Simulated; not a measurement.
# C2H5FSi: one molecule under many settings

How do the results and run time of C2H5FSi respond when the settings are drawn wide?

Computed with an electronic-structure code, Gaussian basis. Level: the settings change from run to run.

### 1 The molecule

The structure was relaxed beforehand with PBE0-D4 in a triple-zeta def2 set.

SMILES `F[SiH]1CC1`, 9 atoms, charge 0, spin multiplicity 1.

Atoms are counted from 1 here; the program's logs count them from 0.

Bond lengths: F1–Si2 1.596 Å, Si2–C3 1.820 Å, Si2–C4 1.820 Å, Si2–H5 1.473 Å, C3–C4 1.576 Å, C3–H6 1.086 Å, C3–H7 1.086 Å, C4–H8 1.086 Å, C4–H9 1.086 Å. Angles: F1–Si2–C3 119.6°, F1–Si2–C4 119.6°, F1–Si2–H5 109.2°, C3–Si2–C4 51.3°, C3–Si2–H5 123.3°, C4–Si2–H5 123.4°, Si2–C3–C4 64.3°, Si2–C3–H6 119.8°, Si2–C3–H7 120.9°, C4–C3–H6 114.9°, C4–C3–H7 116.2°, H6–C3–H7 112.3°, Si2–C4–C3 64.3°, Si2–C4–H8 119.8°, Si2–C4–H9 120.9°, C3–C4–H8 114.9°, C3–C4–H9 116.2°, H8–C4–H9 112.3°.

As a file:

```
F    -0.54390   -0.47923   -2.22952
Si   -0.37480    0.40227   -0.91033
C     0.94373    0.00002    0.27803
C    -0.51788   -0.38751    0.72318
H    -0.82317    1.77814   -1.18695
H     1.60240   -0.84231    0.08867
H     1.42914    0.78007    0.85632
H    -0.70658   -1.45470    0.79195
H    -0.92046    0.15706    1.57164
```

### 2 B97/def2-mTZVPP

Set apart from the defaults: finite nuclei, high accuracy.

in.yaml reads:

```yaml
crystal:
  periodic: [false, false, false]
  atoms:
    - {symbol: F, position_ang: [-0.543898, -0.479230, -2.229515]}
    - {symbol: Si, position_ang: [-0.374797, 0.402272, -0.910326]}
    - {symbol: C, position_ang: [0.943733, 0.000021, 0.278034]}
    - {symbol: C, position_ang: [-0.517876, -0.387513, 0.723183]}
    - {symbol: H, position_ang: [-0.823172, 1.778135, -1.186950]}
    - {symbol: H, position_ang: [1.602404, -0.842312, 0.088674]}
    - {symbol: H, position_ang: [1.429140, 0.780073, 0.856315]}
    - {symbol: H, position_ang: [-0.706577, -1.454704, 0.791949]}
    - {symbol: H, position_ang: [-0.920457, 0.157059, 1.571637]}
basis:
  gaussian: {orbitals: def2-mTZVPP, nuclear_model: gaussian}
hamiltonian: {xc: {name: B97}}
accuracy: high
```

Started as:

```console
> dft run in.yaml --threads 2 --pin off --events-out ev --progress --plain --max-ram 4352MiB
```

The log of the run:

```text
Functional definition: B97
  name "B97"
  cite "Becke, J. Chem. Phys. 107, 8554 (1997) doi:10.1063/1.475007"
  parameter cx = 0.1943
  parameter cx0 = 0.8094
  parameter cx1 = 0.5073
  parameter cx2 = 0.7481
  parameter css0 = 0.1737
  parameter css1 = 2.3487
  parameter css2 = -2.4868
  parameter cos0 = 0.9454
  parameter cos1 = 0.7471
  parameter cos2 = -4.5961
  exchange = spin_sum(e_x_unif_s*poly(b97_u_x, cx0, cx1, cx2)) + cx*exact_x
  correlation = spin_sum(e_c_pw_same_spin*poly(b97_u_same, css0, css1, css2))
      + integral(e_c_pw_opposite_spin*poly(b97_u_opposite, cos0, cos1, cos2))
2409 factors; integrals over basis functions are off by at most 4.0e-9 eV
mean field evaluation 1: about -12740.2152 eV, gradient 6.6e1 eV
mean field evaluation 2: about -12727.6428 eV, gradient 9.4e1 eV
mean field evaluation 4: about -12749.6303 eV, gradient 4.9e0 eV
mean field evaluation 8: about -12749.8263 eV, gradient 1.6e-1 eV
mean field evaluation 16: about -12749.8263 eV, gradient 4.9e-5 eV
mean field -12749.82634411 eV, -468.5474760033 hartree, gradient 8.4e-9 eV, S^2 0.000000; 0 other end points of the search recorded, 0 dependent functions left out
reference -12749.82634633 eV, -468.5474760851 hartree; 20, 20 occupied and 94, 94 virtual orbitals, 2409 factors
Total energy: -12749.82634633 eV, -468.5474760851 hartree
```

It took 16 s on 2 threads of Intel Xeon Platinum 8259CL at 2.50GHz, shared host; peak memory 0.63 GiB.

### 3 r2SCAN50/def2-TZVP

Options: high accuracy.

in.yaml: that of step 2 with these lines changed.

```diff
@@ -13,4 +13,5 @@
 basis:
-  gaussian: {orbitals: def2-mTZVPP, nuclear_model: gaussian}
-hamiltonian: {xc: {name: B97}}
+  gaussian: {orbitals: def2-TZVP}
+hamiltonian: {xc: {name: r2SCAN50}}
 accuracy: high
+output: {forces: true}
```

Same command.

The log of the run, shortened:

```text
Functional definition: r2SCAN50
  name "r2SCAN50"
  cite "Bursch, Neugebauer, Ehlert & Grimme, J. Chem. Phys. 156, 134105 (2022) doi:10.1063/5.0086040"
  cite "Furness, Kaplan, Ning, Perdew & Sun, J. Phys. Chem. Lett. 11, 8208 (2020) doi:10.1021/acs.jpclett.0c02405"
  cite "Furness, Kaplan, Ning, Perdew & Sun, J. Phys. Chem. Lett. 11, 9248 (2020) doi:10.1021/acs.jpclett.0c03077"
  parent r2scan
[...]
2906 factors; integrals over basis functions are off by at most 3.9e-9 eV
[...]
mean field -12748.54512802 eV, -468.5003921805 hartree, gradient 3.4e-8 eV, S^2 0.000000; 0 other end points of the search recorded, 0 dependent functions left out
[...]
reference -12748.54512855 eV, -468.5003921999 hartree; 20, 20 occupied and 140, 140 virtual orbitals, 2906 factors
Total energy: -12748.54512855 eV, -468.5003921999 hartree
Atom 0 at    -0.543898    -0.479230    -2.229515 Å, force     0.083433     0.414383     0.627290 eV/Å
Atom 1 at    -0.374797     0.402272    -0.910326 Å, force     0.045088    -0.359839    -0.158303 eV/Å
Atom 2 at     0.943733     0.000021     0.278034 Å, force    -0.034953     0.016405    -0.073057 eV/Å
Atom 3 at    -0.517876    -0.387513     0.723183 Å, force    -0.020694     0.019316    -0.078970 eV/Å
Atom 4 at    -0.823172     1.778135    -1.186950 Å, force     0.076698    -0.250084     0.036850 eV/Å
Atom 5 at     1.602404    -0.842312     0.088674 Å, force    -0.204692     0.231761     0.064383 eV/Å
Atom 6 at     1.429140     0.780073     0.856315 Å, force    -0.155260    -0.227610    -0.154675 eV/Å
Atom 7 at    -0.706577    -1.454704     0.791949 Å, force     0.073055     0.306336    -0.021694 eV/Å
Atom 8 at    -0.920457     0.157059     1.571637 Å, force     0.137324    -0.150668    -0.241823 eV/Å
Dipole moment:     0.030234     0.147773     0.226961 e Å
```

Wall time 21 s (2 threads of Intel Xeon Platinum 8259CL at 2.50GHz, shared host); peak memory 0.77 GiB.

Largest force 0.756 eV/Å, dipole 1.31 D.

### 4 HF/def2-mTZVPP

This run has charge -1, multiplicity 2, finite nuclei.

in.yaml: that of step 3 with these lines changed.

```diff
@@ -13,5 +13,6 @@
 basis:
-  gaussian: {orbitals: def2-TZVP}
-hamiltonian: {xc: {name: r2SCAN50}}
-accuracy: high
+  gaussian: {orbitals: def2-mTZVPP, nuclear_model: gaussian}
+total_charge: -1
+magnetization: {spin_polarized: true, initial_magnetization: 1}
+hamiltonian: {xc: {name: HF}}
 output: {forces: true}
```

Launched as before.

The log of the run, shortened:

```text
Functional definition: HF
  name "HF"
  cite "Fock, Z. Phys. 61, 126 (1930) doi:10.1007/BF01340294"
  parent pbe
[...]
1055 factors; integrals over basis functions are off by at most 1.1e-3 eV
[...]
mean field -12707.31488925 eV, -466.9852088527 hartree, gradient 2.5e-6 eV, S^2 0.755727; 5 other end points of the search recorded, 0 dependent functions left out
[...]
reference -12707.31488925 eV, -466.9852088527 hartree; 21, 20 occupied and 93, 94 virtual orbitals, 1055 factors
Total energy: -12707.31488925 eV, -466.9852088527 hartree
Atom 0 at    -0.543898    -0.479230    -2.229515 Å, force    -1.090076    -1.303133     0.192561 eV/Å
Atom 1 at    -0.374797     0.402272    -0.910326 Å, force     1.920068     2.732224    -2.031049 eV/Å
Atom 2 at     0.943733     0.000021     0.278034 Å, force     0.431834     0.244175     0.897164 eV/Å
Atom 3 at    -0.517876    -0.387513     0.723183 Å, force    -0.759811    -1.235682     0.293961 eV/Å
Atom 4 at    -0.823172     1.778135    -1.186950 Å, force    -0.445477    -0.226941     0.540547 eV/Å
Atom 5 at     1.602404    -0.842312     0.088674 Å, force    -0.172035     0.177681    -0.022227 eV/Å
Atom 6 at     1.429140     0.780073     0.856315 Å, force     0.028562    -0.183950     0.035646 eV/Å
Atom 7 at    -0.706577    -1.454704     0.791949 Å, force     0.030302    -0.106367     0.321026 eV/Å
Atom 8 at    -0.920457     0.157059     1.571637 Å, force     0.056633    -0.098008    -0.227628 eV/Å
Dipole moment:    -0.167182    -0.463914     0.684608 e Å
```

Run time: 17 s. Hardware: 2 threads of Intel Xeon Platinum 8259CL at 2.50GHz, shared host.

Largest force 3.909 eV/Å, ⟨S²⟩ 0.756.

### 5 B2GP-PLYP/ANO-RCC-VTZP

in.yaml: that of step 4 with these lines changed.

```diff
@@ -13,6 +13,3 @@
 basis:
-  gaussian: {orbitals: def2-mTZVPP, nuclear_model: gaussian}
-total_charge: -1
-magnetization: {spin_polarized: true, initial_magnetization: 1}
-hamiltonian: {xc: {name: HF}}
-output: {forces: true}
+  gaussian: {orbitals: ANO-RCC-VTZP}
+hamiltonian: {xc: {name: B2GP-PLYP}}
```

Launched as before.

The log of the run, shortened:

```text
Functional definition: B2GP-PLYP
  name "B2GP-PLYP"
  cite "Karton, Tarnopolsky, Lamère, Schatz & Martin, J. Phys. Chem. A 112, 12868 (2008) doi:10.1021/jp801805p"
  cite "Becke, Phys. Rev. A 38, 3098 (1988) doi:10.1103/PhysRevA.38.3098"
  cite "Lee, Yang & Parr, Phys. Rev. B 37, 785 (1988) doi:10.1103/PhysRevB.37.785"
[...]
1120 factors; integrals over basis functions are off by at most 1.1e-3 eV
[...]
mean field -12756.20013636 eV, -468.7817085482 hartree, gradient 1.4e-6 eV, S^2 0.000000; 0 other end points of the search recorded, 0 dependent functions left out
8 core orbitals not correlated: weight in the atoms' cores, before any rotation towards them, 1.000 or more for the frozen orbitals, at most 0.000 for the correlated occupied ones
reference -12756.20027589 eV, -468.7817136757 hartree; 12, 12 occupied and 174, 174 virtual orbitals, 1120 factors
second order -22.25291243 eV of doubles, -0.00000000 eV of singles
Total energy: -12764.21132436 eV, -469.0761142770 hartree
Relativity: scalar
```

It took 19 s on 2 threads of Intel Xeon Platinum 8259CL at 2.50GHz, shared host; peak memory 0.47 GiB.

### 6 B2GP-PLYP/aug-pcseg-2

Set apart from the defaults: coordinates scaled by 0.96, density fitting with def2-universal-jkfit, a grid of angular degree 11.

in.yaml reads:

```yaml
crystal:
  periodic: [false, false, false]
  atoms:
    - {symbol: F, position_ang: [-0.522142, -0.460061, -2.140334]}
    - {symbol: Si, position_ang: [-0.359805, 0.386181, -0.873913]}
    - {symbol: C, position_ang: [0.905984, 0.000021, 0.266912]}
    - {symbol: C, position_ang: [-0.497161, -0.372013, 0.694256]}
    - {symbol: H, position_ang: [-0.790245, 1.707010, -1.139472]}
    - {symbol: H, position_ang: [1.538308, -0.808619, 0.085127]}
    - {symbol: H, position_ang: [1.371974, 0.748870, 0.822062]}
    - {symbol: H, position_ang: [-0.678314, -1.396516, 0.760271]}
    - {symbol: H, position_ang: [-0.883638, 0.150777, 1.508772]}
basis:
  gaussian: {orbitals: aug-pcseg-2, fitting: {mean_field: def2-universal-jkfit}, final_grid: {core_spheres: 5, valence_spheres: 4, degree: 11}}
hamiltonian: {xc: {name: B2GP-PLYP}}
```

The command is unchanged.

The log of the run, shortened:

```text
Functional definition: B2GP-PLYP
  name "B2GP-PLYP"
  cite "Karton, Tarnopolsky, Lamère, Schatz & Martin, J. Phys. Chem. A 112, 12868 (2008) doi:10.1021/jp801805p"
  cite "Becke, Phys. Rev. A 38, 3098 (1988) doi:10.1103/PhysRevA.38.3098"
  cite "Lee, Yang & Parr, Phys. Rev. B 37, 785 (1988) doi:10.1103/PhysRevB.37.785"
[...]
445 factors; integrals over basis functions are off by at most 1.2e0 eV
[...]
mean field -12735.96299899 eV, -468.0380074672 hartree, gradient 6.1e-6 eV, S^2 0.000000; 0 other end points of the search recorded, 0 dependent functions left out
8 core orbitals not correlated: weight in the atoms' cores, before any rotation towards them, 1.000 or more for the frozen orbitals, at most 0.000 for the correlated occupied ones
reference -12735.96312407 eV, -468.0380120636 hartree; 12, 12 occupied and 283, 283 virtual orbitals, 445 factors
second order -21.70238796 eV of doubles, -0.00000000 eV of singles
Total energy: -12743.77598373 eV, -468.3251293606 hartree
```

Run time: 5.5 s. Hardware: 2 threads of Intel Xeon Platinum 8259CL at 2.50GHz, shared host; peak memory 0.44 GiB.

(Continued in part 2 of 2.)
